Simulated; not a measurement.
# C3H8AlF2N: one molecule under many settings, part 2 of 2

Gaussian basis; the settings change from run to run.

### Step 7. PBE0-DH/ANO-RCC-VTZP

Options: a point charge of 0.50 e beside it.

Input file in.yaml:

```yaml
crystal:
  periodic: [false, false, false]
  atoms:
    - {symbol: C, position_ang: [-0.587930, -0.351036, 1.561321]}
    - {symbol: C, position_ang: [0.263125, -0.098523, 0.325558]}
    - {symbol: C, position_ang: [1.051586, -1.340334, -0.063431]}
    - {symbol: N, position_ang: [-0.550568, 0.377451, -0.785895]}
    - {symbol: Al, position_ang: [-0.452380, 1.912016, -1.614294]}
    - {symbol: F, position_ang: [0.663399, 3.027513, -1.160194]}
    - {symbol: F, position_ang: [-1.463489, 2.272013, -2.855759]}
    - {symbol: H, position_ang: [-1.326970, -1.133806, 1.361637]}
    - {symbol: H, position_ang: [0.025473, -0.678627, 2.404390]}
    - {symbol: H, position_ang: [-1.125114, 0.552929, 1.854522]}
    - {symbol: H, position_ang: [0.978207, 0.697901, 0.562248]}
    - {symbol: H, position_ang: [1.685614, -1.680545, 0.759115]}
    - {symbol: H, position_ang: [1.685113, -1.142768, -0.930203]}
    - {symbol: H, position_ang: [0.371213, -2.158495, -0.321341]}
    - {symbol: H, position_ang: [-1.239078, -0.306389, -1.068475]}
basis:
  gaussian: {orbitals: ANO-RCC-VTZP, point_charges: [{charge: 0.50, position_ang: [6.530, -0.775, -0.771]}]}
hamiltonian: {xc: {name: PBE0-DH}}
```

Run with:

```
$ dft run in.yaml --threads 4 --pin off --events-out ev --progress --plain --max-ram 11315MiB
```

Log, shortened:

```text
Functional definition: PBE0-DH
  name "PBE0-DH"
  cite "Brémond & Adamo, J. Chem. Phys. 135, 024106 (2011) doi:10.1063/1.3604569"
  cite "Perdew, Burke & Ernzerhof, Phys. Rev. Lett. 77, 3865 (1996) doi:10.1103/PhysRevLett.77.3865"
[...]
1923 factors; integrals over basis functions are off by at most 9.8e-4 eV
[...]
mean field -16771.47286403 eV, -616.3402596406 hartree, gradient 7.9e-6 eV, S^2 0.000000; 0 other end points of the search recorded, 0 dependent functions left out
11 core orbitals not correlated: weight in the atoms' cores, before any rotation towards them, 1.000 or more for the frozen orbitals, at most 0.000 for the correlated occupied ones
reference -16771.47290588 eV, -616.3402611784 hartree; 21, 21 occupied and 294, 294 virtual orbitals, 1923 factors
second order -43.47222376 eV of doubles, -0.00000000 eV of singles
Total energy: -16776.90693385 eV, -616.5399580230 hartree
Relativity: scalar
```

Run time: 27 s. Hardware: 4 threads of Arm Neoverse V1, shared host; peak memory 1.6 GiB.

### Step 8. PBE/x2c-TZVPPall

Options: density fitting with cc-pVTZ-jkfit, relativity set to none.

Changes to in.yaml since step 7:

```diff
@@ -19,3 +19,3 @@
 basis:
-  gaussian: {orbitals: ANO-RCC-VTZP, point_charges: [{charge: 0.50, position_ang: [6.530, -0.775, -0.771]}]}
-hamiltonian: {xc: {name: PBE0-DH}}
+  gaussian: {orbitals: x2c-TZVPPall, fitting: {mean_field: cc-pVTZ-jkfit}}
+hamiltonian: {xc: {name: PBE}, pseudopotentials: {relativity: none}}
```

Launched as before.

Log, shortened:

```text
Functional definition: PBE
  name "PBE"
  cite "Perdew, Burke & Ernzerhof, Phys. Rev. Lett. 77, 3865 (1996) doi:10.1103/PhysRevLett.77.3865"
  parent pbe
[...]
835 factors; integrals over basis functions are off by at most 8.4e-1 eV
[...]
mean field -16755.10074686 eV, -615.7385954320 hartree, gradient 5.1e-5 eV, S^2 0.000000; 0 other end points of the search recorded, 0 dependent functions left out
reference -16755.10080603 eV, -615.7385976062 hartree; 32, 32 occupied and 308, 308 virtual orbitals, 835 factors
WARN: the results are in doubt because the basis set is contracted for relativity, which is off
Total energy: -16755.10080603 eV, -615.7385976062 hartree
In doubt: the basis set is contracted for relativity, which is off
```

It took 3.6 s on 4 threads of Arm Neoverse V1, shared host.

### Step 9. B2PLYP/aug-cc-pVTZ

Set apart from the defaults: charge +1, multiplicity 2, atoms shaken by 0.03 Å, relativity set to scalar.

Input file in.yaml:

```yaml
crystal:
  periodic: [false, false, false]
  atoms:
    - {symbol: C, position_ang: [-0.582234, -0.360161, 1.586015]}
    - {symbol: C, position_ang: [0.282763, -0.105977, 0.341847]}
    - {symbol: C, position_ang: [1.004040, -1.382435, -0.066974]}
    - {symbol: N, position_ang: [-0.621211, 0.335369, -0.763885]}
    - {symbol: Al, position_ang: [-0.469570, 1.840283, -1.604680]}
    - {symbol: F, position_ang: [0.661575, 3.051514, -1.135641]}
    - {symbol: F, position_ang: [-1.483270, 2.278814, -2.861921]}
    - {symbol: H, position_ang: [-1.314778, -1.076255, 1.354297]}
    - {symbol: H, position_ang: [0.039870, -0.657924, 2.436250]}
    - {symbol: H, position_ang: [-1.104308, 0.555140, 1.921862]}
    - {symbol: H, position_ang: [0.954506, 0.665777, 0.603236]}
    - {symbol: H, position_ang: [1.697263, -1.682864, 0.731697]}
    - {symbol: H, position_ang: [1.699762, -1.139086, -0.954180]}
    - {symbol: H, position_ang: [0.357349, -2.193025, -0.351212]}
    - {symbol: H, position_ang: [-1.295187, -0.314935, -1.107598]}
basis:
  gaussian: {orbitals: aug-cc-pVTZ}
total_charge: 1
magnetization: {spin_polarized: true, initial_magnetization: 1}
hamiltonian: {xc: {name: B2PLYP}, pseudopotentials: {relativity: scalar}}
output: {forces: true}
```

Launched as before.

Log, shortened:

```text
Functional definition: B2PLYP
  name "B2PLYP"
  cite "Grimme, J. Chem. Phys. 124, 034108 (2006) doi:10.1063/1.2148954"
  cite "Becke, Phys. Rev. A 38, 3098 (1988) doi:10.1103/PhysRevA.38.3098"
  cite "Lee, Yang & Parr, Phys. Rev. B 37, 785 (1988) doi:10.1103/PhysRevB.37.785"
[...]
2924 factors; integrals over basis functions are off by at most 7.7e-4 eV
[...]
mean field -16757.82115147 eV, -615.8385684574 hartree, gradient 9.6e-6 eV, S^2 0.757205; 0 other end points of the search recorded, 0 dependent functions left out
11 core orbitals not correlated: weight in the atoms' cores, before any rotation towards them, 1.000 or more for the frozen orbitals, at most 0.000 for the correlated occupied ones
reference -16757.82136108 eV, -615.8385761603 hartree; 21, 20 occupied and 478, 479 virtual orbitals, 2924 factors
second order -42.42479464 eV of doubles, -0.00000000 eV of singles
[...]
Atom 5 at     0.661575     3.051514    -1.135641 Å, force    -1.355310    -2.107524    -0.258899 eV/Å
Atom 6 at    -1.483270     2.278814    -2.861921 Å, force     0.620515    -0.906368     1.050566 eV/Å
Atom 7 at    -1.314778    -1.076255     1.354297 Å, force    -0.883006    -1.167075     0.008530 eV/Å
Atom 8 at     0.039870    -0.657924     2.436250 Å, force     0.095438    -0.198339    -0.455850 eV/Å
Atom 9 at    -1.104308     0.555140     1.921862 Å, force     0.275476    -0.340942    -0.329677 eV/Å
Atom 10 at     0.954506     0.665777     0.603236 Å, force     0.760423     1.025929    -0.336461 eV/Å
Atom 11 at     1.697263    -1.682864     0.731697 Å, force    -0.514153     0.086705    -0.026200 eV/Å
Atom 12 at     1.699762    -1.139086    -0.954180 Å, force    -1.133502    -0.496977     1.203542 eV/Å
Atom 13 at     0.357349    -2.193025    -0.351212 Å, force    -0.323843    -0.269716     0.076944 eV/Å
Atom 14 at    -1.295187    -0.314935    -1.107598 Å, force    -0.593585    -1.168393     0.123302 eV/Å
Dipole moment:    -0.073112    -1.257154     0.623778 e Å
```

Wall time 4.2 min (4 threads of Arm Neoverse V1, shared host); peak memory 5 GiB.

Largest force 6.721 eV/Å, ⟨S²⟩ 0.757.

### Step 10. SPW92/cc-pVTZ-DK

Input file in.yaml:

```yaml
crystal:
  periodic: [false, false, false]
  atoms:
    - {symbol: C, position_ang: [-0.587930, -0.351036, 1.561321]}
    - {symbol: C, position_ang: [0.263125, -0.098523, 0.325558]}
    - {symbol: C, position_ang: [1.051586, -1.340334, -0.063431]}
    - {symbol: N, position_ang: [-0.550568, 0.377451, -0.785895]}
    - {symbol: Al, position_ang: [-0.452380, 1.912016, -1.614294]}
    - {symbol: F, position_ang: [0.663399, 3.027513, -1.160194]}
    - {symbol: F, position_ang: [-1.463489, 2.272013, -2.855759]}
    - {symbol: H, position_ang: [-1.326970, -1.133806, 1.361637]}
    - {symbol: H, position_ang: [0.025473, -0.678627, 2.404390]}
    - {symbol: H, position_ang: [-1.125114, 0.552929, 1.854522]}
    - {symbol: H, position_ang: [0.978207, 0.697901, 0.562248]}
    - {symbol: H, position_ang: [1.685614, -1.680545, 0.759115]}
    - {symbol: H, position_ang: [1.685113, -1.142768, -0.930203]}
    - {symbol: H, position_ang: [0.371213, -2.158495, -0.321341]}
    - {symbol: H, position_ang: [-1.239078, -0.306389, -1.068475]}
basis:
  gaussian: {orbitals: cc-pVTZ-DK}
hamiltonian: {xc: {name: SPW92}}
output: {forces: true}
```

Launched as before.

Log, shortened:

```text
Functional definition: SPW92
  name "SPW92"
  cite "Dirac, Proc. Camb. Phil. Soc. 26, 376 (1930) doi:10.1017/S0305004100016108"
  cite "Slater, Phys. Rev. 81, 385 (1951) doi:10.1103/PhysRev.81.385"
  cite "Perdew & Wang, Phys. Rev. B 45, 13244 (1992) doi:10.1103/PhysRevB.45.13244"
[...]
1715 factors; their error is unknown
[...]
mean field -16684.12058844 eV, -613.1301227219 hartree, gradient 5.4e-5 eV, S^2 0.000000; 0 other end points of the search recorded, 0 dependent functions left out
[...]
reference -16684.12064371 eV, -613.1301247532 hartree; 32, 32 occupied and 294, 294 virtual orbitals, 1715 factors
Total energy: -16684.12064371 eV, -613.1301247532 hartree
Relativity: scalar
Atom 0 at    -0.587930    -0.351036     1.561321 Å, force     0.308375     0.095476    -0.451976 eV/Å
Atom 1 at     0.263125    -0.098523     0.325558 Å, force    -0.286192    -0.318217    -0.095568 eV/Å
[...]
Atom 5 at     0.663399     3.027513    -1.160194 Å, force     0.190174     0.172993     0.087984 eV/Å
Atom 6 at    -1.463489     2.272013    -2.855759 Å, force    -0.160871     0.057430    -0.197047 eV/Å
Atom 7 at    -1.326970    -1.133806     1.361637 Å, force    -0.184406    -0.217031    -0.081100 eV/Å
Atom 8 at     0.025473    -0.678627     2.404390 Å, force     0.167852    -0.096863     0.210857 eV/Å
Atom 9 at    -1.125114     0.552929     1.854522 Å, force    -0.139726     0.239248     0.059202 eV/Å
Atom 10 at     0.978207     0.697901     0.562248 Å, force     0.199707     0.249994     0.049548 eV/Å
Atom 11 at     1.685614    -1.680545     0.759115 Å, force     0.153218    -0.088382     0.225461 eV/Å
Atom 12 at     1.685113    -1.142768    -0.930203 Å, force     0.152467     0.063071    -0.230204 eV/Å
Atom 13 at     0.371213    -2.158495    -0.321341 Å, force    -0.207510    -0.202971    -0.058273 eV/Å
Atom 14 at    -1.239078    -0.306389    -1.068475 Å, force    -0.353757    -0.341888    -0.150389 eV/Å
Dipole moment:    -0.007983    -0.481921     0.283739 e Å
```

It took 3.4 s on 4 threads of Arm Neoverse V1, shared host.

Largest force 0.606 eV/Å, dipole 2.69 D.

### Step 11. The runs in one table

```
               level  charge  multiplicity               geometry  functions  energy (eV)     time
   B2PLYP/cc-pVTZ-DK       0             1                relaxed        326   -16780.327     46 s
     PBEsol/def2-SVP       0             1                relaxed        142   -16693.250    7.5 s
    r2SCAN50/cc-pVTZ       0             1                relaxed        326   -16763.552     13 s
       wB97X-V/6-31G       0             1                relaxed         83   -16759.327     52 s
     B2PLYP/def2-SVP       0             1                relaxed        142   -16745.052     15 s
PBE0-DH/ANO-RCC-VTZP       0             1  relaxed, point charge        326   -16776.907     27 s
    PBE/x2c-TZVPPall       0             1                relaxed        340   -16755.101    3.6 s
  B2PLYP/aug-cc-pVTZ       1             2                 shaken        510   -16769.276  4.2 min
    SPW92/cc-pVTZ-DK       0             1                relaxed        326   -16684.121    3.4 s
```

### Step 12. Outcome

The summary covers parts 1 to 2.

| quantity | value |
| --- | --- |
| runs | 9 |
| quickest | SPW92/cc-pVTZ-DK, 3.4 s |
| slowest | B2PLYP/aug-cc-pVTZ, 4.2 min |
| spread of total energies, same state and geometry | 96.2 eV |
| dipole, same state and geometry | 2.57 to 3.15 D |

What this shows: Run time spans a factor of 76, from SPW92/cc-pVTZ-DK to B2PLYP/aug-cc-pVTZ. The jobs differ in tasks and options as well as level. Total energies at one charge and spin differ by 96 eV between levels, so only differences within one level mean anything. Some of these runs are scalar-relativistic and others not, which shifts the totals of all-electron atoms past neon by several eV an atom and more; core potentials, where a basis has them, take the core out of the total altogether. At the PBE0-D4/def2-TZVP geometry and in the same state, the sound runs without point charges leave forces up to 1.83 eV/Å (wB97X-V/6-31G). At that geometry and state the dipole changes by 23 % between the lowest and highest value.
